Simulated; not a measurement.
# Ni3S4: structure and electronic properties, part 2 of 4

The task, for Ni3S4: find the equilibrium cell and compute bands, density of states and charges.

DFT PBE, scalar-relativistic, plane waves, PAW. The steps go on from the part before.

## 3. Coarse relaxation

input.yaml

```yaml
crystal:
  lattice:
    - [0.0, 4.825, 4.825]
    - [4.825, 0.0, 4.825]
    - [4.825, 4.825, 0.0]
  atoms:
    - { symbol: Ni, position: [0.75, 0.75, 0.75] }
    - { symbol: Ni, position: [0.5, 0.5, 0.5] }
    - { symbol: Ni, position: [0.125, 0.125, 0.125] }
    - { symbol: Ni, position: [0.625, 0.125, 0.125] }
    - { symbol: Ni, position: [0.125, 0.125, 0.625] }
    - { symbol: Ni, position: [0.125, 0.625, 0.125] }
    - { symbol: S, position: [0.8755, 0.8755, 0.8755] }
    - { symbol: S, position: [0.8765, 0.3745, 0.3745] }
    - { symbol: S, position: [0.8755, 0.8755, 0.3735] }
    - { symbol: S, position: [0.3745, 0.8765, 0.3745] }
    - { symbol: S, position: [0.3735, 0.8755, 0.8755] }
    - { symbol: S, position: [0.3745, 0.3745, 0.3745] }
    - { symbol: S, position: [0.8755, 0.3735, 0.8755] }
    - { symbol: S, position: [0.3745, 0.3745, 0.8765] }
basis:
  ecutwfc: 420
kpoints:
  mp_grid: { grid: [4, 4, 4] }
hamiltonian:
  xc: pbe
scf:
  occupations: { method: gaussian, width: 0.1 }
output:
  forces: true
  stress: true
  eigenvalues: true
relax:
  adjacent_minimum: "off"
  f_tol: 0.05
  max_steps: 80
  cell: { stress_tol: 0.5 }
```

Launch:

```
dft run input.yaml --threads 4 --pin off --max-ram 10240MiB --backend cpu --events-out ev --progress --plain --runs-dir out
```

Output:

```text
Warning: RAYON_NUM_THREADS=4 ignored (pool sized by the plan → 4); use --threads N
Engine: dft, aarch64-unknown-linux-gnu
Pseudopotentials: kind: paw
Pseudopotential: Ni, paw, valence charge 18, recommended cutoff 420 eV (normal), Ni.paw
Pseudopotential: S, paw, valence charge 6, recommended cutoff 420 eV (normal), S.paw
Functional definition: PBE
  parameter kappa = 0.804
  parameter beta = 0.06672455060314922
  exchange = pbe_x(kappa = kappa, mu = beta*pi^2/3)
  correlation = pbe_c(beta = beta)
Crystal: 14 atoms, lattice volume = 224.658 Å³
Basis set: ecut = 420 eV, 4477 PW (Γ), exchange–correlation on 96×96×96 points (8 copies of the dense FFT grid, shifted against one another)
Bands: 94, of which v1, the nominal top of the filled ones, is band 78 counted from 1 (77 counted from 0)
Symmetry: 48 space group operations
Space group: Fd-3m (ITA 227), of the structure as read, at distance tolerance 6.1e-5 Å
k-points: 8 of 64
Non-local potential: Ni, projectors of the file, l = 0: 3, l = 1: 2, l = 2: 3, l = 3: 1
Non-local potential: S, projectors of the file, l = 0: 2, l = 1: 2, l = 2: 2
PAW form: soft (Blöchl's): semilocal exchange-correlation on the pseudo side does not see the compensation charge
PAW one-centre angular grid: Ni, 590 points (default); XC on 64 Gauss nodes
PAW one-centre angular grid: S, 110 points (default); XC on 64 Gauss nodes
Initial density: superposition of atomic densities (neutral atoms: chi_scale 0, normalization atom), corrected by the library's trained network
Initial wavefunctions: pseudopotential atomic-orbital guess
Functional: x = pbe(κ = 0.804, μ = 0.2195149727645171), c = pbe(β = 0.06672455060314922)
SCF iter   1: F=—  HF=-42258.757897 eV  |F-HF|=—  |Δ(HF+E_count)|=         —  Δρ=6.72e-3  dr2=7.02e-2  ethr=1.77e-3  ⟨swp⟩=5.6  Hψ=2806  notcnv=0  defer=7
preconditioner: auto → Resta (q_TF=auto, 2.567 Å⁻¹)  ε∞=12.0  [insulator: Δε(μ)=0.108 eV  Ē_g=7.762 eV  σ=0.100 eV  W_gap=0.52  n_scr=58 (ndim 8)  ℏωp=25.7 eV  f_vac=0.005  D(μ)=7.35/eV (n_scr^D=58)  ε∞_Penn≈12.0]
SCF iter   2: F=—  HF=-42258.753563 eV  |F-HF|=—  |Δ(HF+E_count)|=   4.33e-3  Δρ=2.53e-3  dr2=1.16e-2  ethr=4.50e-5  ⟨swp⟩=2.0  Hψ=944  notcnv=0  defer=12
SCF iter   3: F=—  HF=-42258.753235 eV  |F-HF|=—  |Δ(HF+E_count)|=   3.28e-4  Δρ=4.87e-4  dr2=4.81e-4  ethr=7.47e-6  ⟨swp⟩=1.1  Hψ=693  notcnv=0  defer=12
SCF iter   4: F=—  HF=-42258.753289 eV  |F-HF|=—  |Δ(HF+E_count)|=   5.42e-5  Δρ=1.36e-4  dr2=3.31e-5  ethr=3.08e-7  ⟨swp⟩=2.0  Hψ=1285  notcnv=0  defer=12
SCF iter   5: F=—  HF=-42258.753100 eV  |F-HF|=—  |Δ(HF+E_count)|=   1.89e-4  Δρ=9.23e-5  dr2=1.27e-5  ethr=2.12e-8  ⟨swp⟩=2.0  Hψ=1100  notcnv=0  defer=12
SCF iter   6: F=—  HF=-42258.753101 eV  |F-HF|=—  |Δ(HF+E_count)|=   5.88e-7  Δρ=2.26e-5  dr2=9.64e-7  ethr=8.16e-9  ⟨swp⟩=2.4  Hψ=1029  notcnv=0  defer=12
SCF iter   7: F=-42258.753101 eV  HF=-42258.753101 eV  |F-HF|=9.76e-9  |Δ(HF+E_count)|=   2.29e-7  Δρ=5.17e-6  dr2=6.92e-8  ethr=6.41e-11  ⟨swp⟩=9.0  Hψ=3867  notcnv=0
SCF 1 converged in 7 iterations: F = -42258.753101 eV  dr2 = 6.92e-8
relax step   1: F+E_penalty+E_count = -42258.75310098 eV  Δ(F+E_penalty+E_count) = +0.000e0 eV  max|allowed force component| = 1.268e0 eV/Å  Δτ_max = 0.0000 Å  P = -5.573 GPa  Ω = 224.658 Å³  (7 SCF iters, dr2 threshold 1.00e-7 eV, accepted)
Crystal: 14 atoms, lattice volume = 216.095 Å³
Basis set: ecut = 420 eV, 4279 PW (Γ), exchange–correlation on 96×96×96 points (8 copies of the dense FFT grid, shifted against one another)
Initial density: handed on by an earlier stage of this run
Initial wavefunctions: those handed on with the density
iter 1 solved again at ethr=1.45e-3 eV; its pass at ethr=3.10e-3 eV (dr2=2.26e0 eV) is discarded
SCF iter   1: F=—  HF=-42260.067409 eV  |F-HF|=—  |Δ(HF+E_count)|=         —  Δρ=3.48e-2  dr2=2.27e0  ethr=1.45e-3  ⟨swp⟩=2.2  Hψ=3138  notcnv=0
preconditioner: auto → Kerker (q_TF=auto, 2.584 Å⁻¹)  [metal: Δε(μ)=0.086 eV  Ē_g=8.018 eV  σ=0.100 eV  W_gap=0.46  n_scr=58 (ndim 8)  ℏωp=26.3 eV  f_vac=0.005  D(μ)=8.43/eV (n_scr^D=64)]
SCF iter   2: F=—  HF=-42259.970803 eV  |F-HF|=—  |Δ(HF+E_count)|=   9.66e-2  Δρ=1.02e-2  dr2=2.47e-1  ethr=1.45e-3  ⟨swp⟩=2.0  Hψ=859  notcnv=0
SCF iter   3: F=—  HF=-42259.955961 eV  |F-HF|=—  |Δ(HF+E_count)|=   1.48e-2  Δρ=2.50e-3  dr2=1.92e-2  ethr=1.58e-4  ⟨swp⟩=1.0  Hψ=767  notcnv=0
SCF iter   4: F=—  HF=-42259.955693 eV  |F-HF|=—  |Δ(HF+E_count)|=   2.69e-4  Δρ=9.71e-4  dr2=1.25e-3  ethr=1.23e-5  ⟨swp⟩=1.2  Hψ=753  notcnv=0
SCF iter   5: F=—  HF=-42259.955722 eV  |F-HF|=—  |Δ(HF+E_count)|=   2.91e-5  Δρ=6.09e-4  dr2=5.76e-4  ethr=8.03e-7  ⟨swp⟩=2.0  Hψ=1035  notcnv=0
SCF iter   6: F=—  HF=-42259.955656 eV  |F-HF|=—  |Δ(HF+E_count)|=   6.61e-5  Δρ=1.93e-4  dr2=7.31e-5  ethr=3.69e-7  ⟨swp⟩=2.0  Hψ=930  notcnv=0
SCF iter   7: F=—  HF=-42259.955670 eV  |F-HF|=—  |Δ(HF+E_count)|=   1.40e-5  Δρ=7.96e-5  dr2=1.00e-5  ethr=4.69e-8  ⟨swp⟩=1.1  Hψ=779  notcnv=0
SCF iter   8: F=-42259.955670 eV  HF=-42259.955671 eV  |F-HF|=2.23e-7  |Δ(HF+E_count)|=   9.28e-7  Δρ=1.83e-5  dr2=5.09e-7  ethr=8.97e-10  ⟨swp⟩=6.9  Hψ=3327  notcnv=0
SCF 2 converged in 8 iterations: F = -42259.955670 eV  dr2 = 5.09e-7
relax step   2: F+E_penalty+E_count = -42259.95567037 eV  Δ(F+E_penalty+E_count) = -1.203e0 eV  max|allowed force component| = 6.023e-1 eV/Å  Δτ_max = 0.0746 Å  P = -2.807 GPa  Ω = 216.095 Å³  energy of the carried Pulay correction = +1.354e-3 eV  (8 SCF iters, dr2 threshold 1.40e-6 eV, accepted)
Crystal: 14 atoms, lattice volume = 208.079 Å³
Basis set: ecut = 420 eV, 4015 PW (Γ), exchange–correlation on 96×96×96 points (8 copies of the dense FFT grid, shifted against one another)
iter 1 solved again at ethr=1.21e-3 eV; its pass at ethr=3.10e-3 eV (dr2=1.89e0 eV) is discarded
SCF iter   1: F=—  HF=-42260.324354 eV  |F-HF|=—  |Δ(HF+E_count)|=         —  Δρ=3.19e-2  dr2=1.89e0  ethr=1.21e-3  ⟨swp⟩=2.0  Hψ=3112  notcnv=0
preconditioner: auto → Resta (q_TF=auto, 2.600 Å⁻¹)  ε∞=11.5  [insulator: Δε(μ)=0.119 eV  Ē_g=8.268 eV  σ=0.100 eV  W_gap=0.52  n_scr=58 (ndim 8)  ℏωp=26.8 eV  f_vac=0.004  D(μ)=8.60/eV (n_scr^D=64)  ε∞_Penn≈11.5]
SCF iter   2: F=—  HF=-42260.242572 eV  |F-HF|=—  |Δ(HF+E_count)|=   8.18e-2  Δρ=9.47e-3  dr2=2.17e-1  ethr=1.21e-3  ⟨swp⟩=2.0  Hψ=858  notcnv=0
preconditioner: auto → Kerker (q_TF=auto, 2.600 Å⁻¹)  [metal: Δε(μ)=0.040 eV  Ē_g=8.233 eV  σ=0.100 eV  W_gap=0.22  n_scr=58 (ndim 8)  ℏωp=26.8 eV  f_vac=0.003  D(μ)=8.20/eV (n_scr^D=58)]
SCF iter   3: F=—  HF=-42260.229431 eV  |F-HF|=—  |Δ(HF+E_count)|=   1.31e-2  Δρ=2.22e-3  dr2=1.67e-2  ethr=1.39e-4  ⟨swp⟩=1.0  Hψ=767  notcnv=0
SCF iter   4: F=—  HF=-42260.228980 eV  |F-HF|=—  |Δ(HF+E_count)|=   4.51e-4  Δρ=7.81e-4  dr2=8.84e-4  ethr=1.07e-5  ⟨swp⟩=1.2  Hψ=753  notcnv=0
SCF iter   5: F=—  HF=-42260.228843 eV  |F-HF|=—  |Δ(HF+E_count)|=   1.37e-4  Δρ=4.02e-4  dr2=2.95e-4  ethr=5.66e-7  ⟨swp⟩=2.0  Hψ=1051  notcnv=0
SCF iter   6: F=—  HF=-42260.228830 eV  |F-HF|=—  |Δ(HF+E_count)|=   1.29e-5  Δρ=1.65e-4  dr2=5.26e-5  ethr=1.89e-7  ⟨swp⟩=2.1  Hψ=981  notcnv=0
SCF iter   7: F=—  HF=-42260.228834 eV  |F-HF|=—  |Δ(HF+E_count)|=   3.46e-6  Δρ=4.86e-5  dr2=3.77e-6  ethr=3.37e-8  ⟨swp⟩=2.0  Hψ=1072  notcnv=0
SCF iter   8: F=-42260.228834 eV  HF=-42260.228834 eV  |F-HF|=4.85e-8  |Δ(HF+E_count)|=   6.76e-7  Δρ=1.30e-5  dr2=3.58e-7  ethr=8.97e-10  ⟨swp⟩=7.2  Hψ=3020  notcnv=0
SCF 3 converged in 8 iterations: F = -42260.228834 eV  dr2 = 3.58e-7
relax step   3: F+E_penalty+E_count = -42260.22883421 eV  Δ(F+E_penalty+E_count) = -2.732e-1 eV  max|allowed force component| = 8.071e-2 eV/Å  Δτ_max = 0.0659 Å  P = +2.087 GPa  Ω = 208.079 Å³  energy of the carried Pulay correction = +2.670e-3 eV  (8 SCF iters, dr2 threshold 1.40e-6 eV, accepted)
[... 11 lines left out ...]
relax step   4: F+E_penalty+E_count = -42260.25290520 eV  Δ(F+E_penalty+E_count) = -2.407e-2 eV  max|allowed force component| = 3.515e-3 eV/Å  Δτ_max = 0.0056 Å  P = -0.018 GPa  Ω = 211.505 Å³  energy of the carried Pulay correction = +2.101e-3 eV  (6 SCF iters, dr2 threshold 1.40e-6 eV, accepted)
Basis set: ecut = 420 eV, 4111 PW (Γ), exchange–correlation on 90×90×90 points (8 copies of the dense FFT grid, shifted against one another)
Initial wavefunctions: pseudopotential atomic-orbital guess (no wavefunctions were taken with the density)
iter 1 solved again at ethr=2.17e-7 eV; its pass at ethr=3.10e-3 eV (dr2=3.38e-4 eV) is discarded
SCF iter   1: F=—  HF=-42260.250568 eV  |F-HF|=—  |Δ(HF+E_count)|=         —  Δρ=5.80e-5  dr2=1.18e-6  ethr=2.17e-7  ⟨swp⟩=3.1  Hψ=5065  notcnv=0
preconditioner: auto → Kerker (q_TF=auto, 2.593 Å⁻¹)  [metal: Δε(μ)=0.066 eV  Ē_g=8.136 eV  σ=0.100 eV  W_gap=0.35  n_scr=58 (ndim 8)  ℏωp=26.5 eV  f_vac=0.004  D(μ)=8.00/eV (n_scr^D=58)]
SCF iter   2: F=—  HF=-42260.250563 eV  |F-HF|=—  |Δ(HF+E_count)|=   4.50e-6  Δρ=6.93e-5  dr2=6.49e-6  ethr=7.59e-10  ⟨swp⟩=2.0  Hψ=1382  notcnv=0
SCF iter   3: F=—  HF=-42260.250563 eV  |F-HF|=—  |Δ(HF+E_count)|=   8.10e-7  Δρ=2.13e-5  dr2=7.80e-7  ethr=7.59e-10  ⟨swp⟩=3.0  Hψ=1519  notcnv=0
SCF iter   4: F=—  HF=-42260.250563 eV  |F-HF|=—  |Δ(HF+E_count)|=   5.80e-8  Δρ=4.01e-6  dr2=5.08e-8  ethr=5.00e-10  ⟨swp⟩=2.0  Hψ=1030  notcnv=0
iter 5 did not close the SCF: its close was put off for the readings that it lacked (scf_convergence_deferred on its scf_iter line)
SCF iter   5: F=-42260.250563 eV  HF=-42260.250563 eV  |F-HF|=2.01e-9  |Δ(HF+E_count)|=   2.39e-8  Δρ=2.20e-6  dr2=1.24e-8  ethr=3.26e-11  ⟨swp⟩=2.6  Hψ=1338  notcnv=0
SCF iter   6: F=-42260.250563 eV  HF=-42260.250563 eV  |F-HF|=2.34e-9  |Δ(HF+E_count)|=   2.99e-9  Δρ=1.09e-6  dr2=3.59e-9  ethr=7.95e-12  ⟨swp⟩=3.5  Hψ=2823  notcnv=0
SCF 5 converged in 6 iterations: F = -42260.250563 eV  dr2 = 3.59e-9
relax step   5: F+E_penalty+E_count = -42260.25056256 eV  Δ(F+E_penalty+E_count) = +2.343e-3 eV  max|allowed force component| = 3.547e-3 eV/Å  Δτ_max = 0.0000 Å  P = -0.009 GPa  Ω = 211.505 Å³  stress off target by 8.76e-3 GPa  SCF on the basis re-selected at this cell (its energy is not comparable with the rows above)  (6 SCF iters)
basis re-selected at this cell: Δ(F+E_penalty+E_count) = +2.343e-3 eV, ΔP = +0.009 GPa vs the last step (what re-selecting the basis moved, of the pressure what is left beyond the Pulay correction that the steps carried, after the strain that the cell walked since its last selection, with what the two solves' SCF thresholds leave and, on support functions, any second-order correction that the steps lacked; it is no measure of the basis error at this ecutwfc). The dense FFT grid was sized anew with the basis: this SCF ran on 45×45×45 points, the steps before it on 48×48×48, so part of this shift can come from that change (see relax.cell in the input reference). This SCF's stress stands 8.76e-3 GPa from its target on what of the cell is left free (relax.cell.stress_tol is 5.00e-1 GPa) and its largest allowed force component is 3.55e-3 eV/Å (relax.f_tol is 5.00e-2 eV/Å): within both
SCF converged after 6 iterations
Free energy (F): -42260.250563 eV
Harris-Foulkes:  -42260.250563 eV  (|F-HF|=2.34e-9)
Internal energy: -42260.210536 eV  (E = F + TS)
E sigma→0 (E₀):  -42260.230549 eV
Entropy (-TS):   -0.040026 eV (-2.859 meV/atom)
Fermi energy:    10.762969 eV
--- Per-component energies (eV) ---
  E_band       = -2393.810825
  E_kinetic    = 2547.592470
  E_local      = -29401.205876  (includes V_loc(G=0)·N_el)
  E_nonlocal   = 4038.060917
  E_hartree    = 12480.541190
  E_xc         = -1285.777164
  E_vxc        = -1356.464510  (∫ρ·V_xc dr)
  E_paw        = -14576.431330  (= ΣΔE_a)
  E_vpaw       = -3182.883895  (= ΣTr[D̂ρ^β])
  E_aug_tail   = 0.003178  (compensation charges beyond the density's cutoff)
  E_ewald      = -16062.993921
  E_smearing   = -0.040026  (= −TS)
  E_closure    = -0.000000  (closes the sum)
  Σ components = -42260.250563   (vs F -42260.250563, Δ=0.00e0)
--- Forces (eV/Å), atoms counted from 1 ---
  atom   1  Ni    -0.00000000    -0.00000000    -0.00000000
  atom   2  Ni     0.00000000     0.00000000     0.00000000
  atom   3  Ni    -0.00000000     0.00000000    -0.00000000
  atom   4  Ni     0.00000000     0.00000000    -0.00000000
  atom   5  Ni    -0.00000000    -0.00000000     0.00000000
  atom   6  Ni     0.00000000    -0.00000000    -0.00000000
  atom   7  S      0.00354731     0.00354731     0.00354731
  atom   8  S     -0.00354731     0.00354731     0.00354731
  atom   9  S     -0.00354731    -0.00354731     0.00354731
  atom  10  S      0.00354731    -0.00354731     0.00354731
  atom  11  S      0.00354731    -0.00354731    -0.00354731
  atom  12  S     -0.00354731    -0.00354731    -0.00354731
  atom  13  S     -0.00354731     0.00354731    -0.00354731
  atom  14  S      0.00354731     0.00354731    -0.00354731
  max |Σ_I F_I| component: 2.17e-17 eV/Å
--- Stress (GPa, compression-positive) ---
       -0.008760       0.000000       0.000000
        0.000000      -0.008760      -0.000000
        0.000000      -0.000000      -0.008760
  P = ⅓ Tr σ = -0.0088 GPa (-0.088 kbar)
--- Band table (eV; the first three rows and the last of 8) ---
  k-point 0: bands = ["-93.2668", "-93.2666", "-93.2666", "-93.2666", "-92.6616", "-92.6616", "-53.6698", "-53.6698", "-53.6698", "-53.6698", "-53.6698", "-53.6681", "-53.6681", "-53.6681", "-53.6386", "-53.6336", "-53.6336", "-53.6336", "-53.0675", "-53.0675", "-53.0675", "-53.0675", "-53.0675", "-53.0675", "-4.7235", "-2.8783", "-2.5272", "-2.5272", "-2.5272", "-2.2379", "-2.2379", "-2.2379", "3.0870", "3.7325", "3.7325", "3.7325", "4.0744", "4.7148", "4.7148", "6.1758", "6.1758", "6.3303", "6.3303", "6.3303", "6.6343", "6.6343", "6.6343", "6.8583", "6.8583", "6.8583", "7.8438", "7.8438", "8.1327", "8.1327", "8.1327", "8.2004", "8.3295", "8.3295", "8.3295", "8.5655", "8.5655", "8.5655", "8.6301", "8.6301", "8.6301", "8.6905", "8.6905", "8.7771", "8.7771", "8.7771", "9.0607", "9.0607", "9.0607", "9.1136", "9.1136", "11.2358", "11.2358", "11.2358", "11.8610", "11.8610", "11.8610", "12.1210", "12.1210", "12.1210", "12.2521", "12.2521", "14.4908", "14.4908", "14.4908", "15.3436", "15.8419", "16.2671", "16.2671", "16.2671"]
  k-point 1: bands = ["-93.2668", "-93.2666", "-93.2666", "-93.2666", "-92.6616", "-92.6616", "-53.6698", "-53.6698", "-53.6698", "-53.6696", "-53.6696", "-53.6683", "-53.6683", "-53.6681", "-53.6380", "-53.6342", "-53.6336", "-53.6336", "-53.0675", "-53.0675", "-53.0675", "-53.0675", "-53.0674", "-53.0674", "-4.5281", "-3.1284", "-2.6679", "-2.5083", "-2.5083", "-2.2803", "-2.2803", "-2.2603", "3.4437", "3.9753", "3.9753", "4.1669", "4.3818", "4.8703", "4.8703", "6.0243", "6.0243", "6.1467", "6.3657", "6.3657", "6.4547", "6.5289", "6.5289", "6.5675", "6.7814", "6.7814", "7.3327", "7.3327", "7.6461", "8.1960", "8.1960", "8.2346", "8.2437", "8.2437", "8.3237", "8.4939", "8.4939", "8.5913", "8.6296", "8.6724", "8.6724", "8.7629", "8.7629", "8.8976", "8.8976", "8.9763", "9.1958", "9.1958", "9.2362", "9.3958", "9.3958", "10.5685", "10.9832", "10.9832", "11.4223", "11.4497", "11.4497", "11.5659", "11.8862", "11.8862", "12.1828", "12.1828", "14.9625", "15.1095", "15.1095", "16.0126", "16.4419", "16.7006", "17.0462", "17.0462"]
  k-point 2: bands = ["-93.2668", "-93.2667", "-93.2666", "-93.2666", "-92.6616", "-92.6616", "-53.6698", "-53.6698", "-53.6697", "-53.6691", "-53.6691", "-53.6687", "-53.6687", "-53.6681", "-53.6373", "-53.6349", "-53.6336", "-53.6336", "-53.0675", "-53.0675", "-53.0675", "-53.0675", "-53.0674", "-53.0674", "-4.1616", "-3.6369", "-2.6558", "-2.4780", "-2.4780", "-2.3339", "-2.3339", "-2.3302", "3.9856", "4.3053", "4.3288", "4.3288", "5.0472", "5.0472", "5.1124", "5.7160", "5.7160", "5.7458", "6.3065", "6.3065", "6.3568", "6.4929", "6.4929", "6.5097", "6.6173", "6.6173", "6.7421", "7.1465", "7.1465", "8.0840", "8.0840", "8.1566", "8.2560", "8.2560", "8.5101", "8.5101", "8.5292", "8.6212", "8.6273", "8.7284", "8.7284", "8.7306", "8.7306", "8.8673", "8.8673", "9.0389", "9.4254", "9.4254", "9.6426", "10.0141", "10.0141", "10.0467", "10.2946", "10.2946", "10.6810", "11.1507", "11.1507", "11.2662", "11.5906", "11.5906", "12.2321", "12.2321", "15.4054", "16.0524", "16.2792", "16.2792", "16.3817", "16.3817", "16.5886", "17.6352"]
  k-point 7: bands = ["-93.2667", "-93.2667", "-93.2666", "-93.2666", "-92.6616", "-92.6616", "-53.6698", "-53.6698", "-53.6694", "-53.6694", "-53.6689", "-53.6689", "-53.6685", "-53.6685", "-53.6361", "-53.6361", "-53.6337", "-53.6337", "-53.0675", "-53.0675", "-53.0675", "-53.0675", "-53.0674", "-53.0674", "-3.7400", "-3.7400", "-3.0207", "-3.0207", "-2.2782", "-2.2782", "-2.2461", "-2.2461", "4.5853", "4.5853", "4.5927", "4.5927", "5.2985", "5.2985", "5.4362", "5.4362", "5.5013", "5.5013", "5.9526", "5.9526", "6.2523", "6.2523", "6.4477", "6.4477", "6.5889", "6.5889", "7.0367", "7.0367", "7.6345", "7.6345", "7.7117", "7.7117", "8.4245", "8.4245", "8.4386", "8.4386", "8.5976", "8.5976", "8.6640", "8.6640", "8.6887", "8.6887", "8.8748", "8.8748", "9.1762", "9.1762", "9.2619", "9.2619", "9.6959", "9.6959", "9.9523", "9.9523", "10.1156", "10.1156", "10.8876", "10.8876", "11.1545", "11.1545", "11.3467", "11.3467", "11.8887", "11.8887", "16.8504", "16.8504", "17.1882", "17.1882", "17.7379", "17.7379", "17.8595", "17.8595"]
--- Relaxed structure (4 steps of the walk, 4 accepted, 1 SCFs on fresh bases) ---
  F+E_penalty+E_count = -42260.25056256 eV   max|allowed force component| = 3.547e-3 eV/Å   (the final SCF, on the basis selected at the relaxed cell)
  cell:  # Å, volume = 211.5054 Å³
    - [-1.2228892627367877e-33, 4.728940245159465, 4.728940245159465]
    - [4.728940245159465, 4.076297374734938e-34, 4.728940245159465]
    - [4.728940245159465, 4.728940245159465, 1.2228892878949417e-33]
  atoms:
    - { symbol: Ni, position: [0.7500000000000001, 0.7500000000000001, 0.7500000000000001] }
    - { symbol: Ni, position: [0.49999999999999994, 0.49999999999999994, 0.49999999999999994] }
    - { symbol: Ni, position: [0.12499999999999999, 0.12499999999999999, 0.12499999999999999] }
    - { symbol: Ni, position: [0.625, 0.125, 0.125] }
    - { symbol: Ni, position: [0.12499999999999999, 0.12499999999999999, 0.625] }
    - { symbol: Ni, position: [0.125, 0.625, 0.125] }
    - { symbol: S, position: [0.8835669166736921, 0.8835669166736921, 0.8835669166736921] }
    - { symbol: S, position: [0.900700750021076, 0.36643308332630803, 0.366433083326308] }
    - { symbol: S, position: [0.8835669166736921, 0.8835669166736921, 0.3492992499789238] }
    - { symbol: S, position: [0.36643308332630803, 0.900700750021076, 0.366433083326308] }
    - { symbol: S, position: [0.3492992499789238, 0.8835669166736921, 0.883566916673692] }
    - { symbol: S, position: [0.36643308332630803, 0.36643308332630803, 0.36643308332630803] }
    - { symbol: S, position: [0.8835669166736921, 0.3492992499789238, 0.883566916673692] }
    - { symbol: S, position: [0.36643308332630803, 0.36643308332630803, 0.900700750021076] }
```

It took 19 s on 4 threads of an Arm CPU, shared host; peak memory 0.85 GiB.

The steps of the relaxation:

```
step  E - E(step 1) (eV/cell)  largest force component (eV/Å)  pressure (GPa)  volume (Å³)
   1                   0.0000                          1.2684           -5.57       224.66
   2                  -1.2026                          0.6023           -2.81       216.09
   3                  -1.4757                          0.0807            2.09       208.08
   4                  -1.4998                          0.0035           -0.02       211.51
   5                  -1.4975                          0.0035           -0.01       211.51
```

Step 1 is the start. Step 5 repeats the geometry before it on a plane-wave basis chosen anew for that cell, so its energy need not be comparable with the rows above.

|  | before | after | change |
| --- | --- | --- | --- |
| a (Å) | 6.824 | 6.688 | -2.0 % |
| b (Å) | 6.824 | 6.688 | -2.0 % |
| c (Å) | 6.824 | 6.688 | -2.0 % |
| volume (Å³/atom) | 16.05 | 15.11 | -5.9 % |
| shortest distance (Å) | 2.098 | 2.188 | +4.3 % |
| space group (0.01 Å) | Fd-3m | Fd-3m | same |

The run keeps the 48 symmetry operations of the start, so it could not have lowered the symmetry.

(Continued in part 3 of 4.)
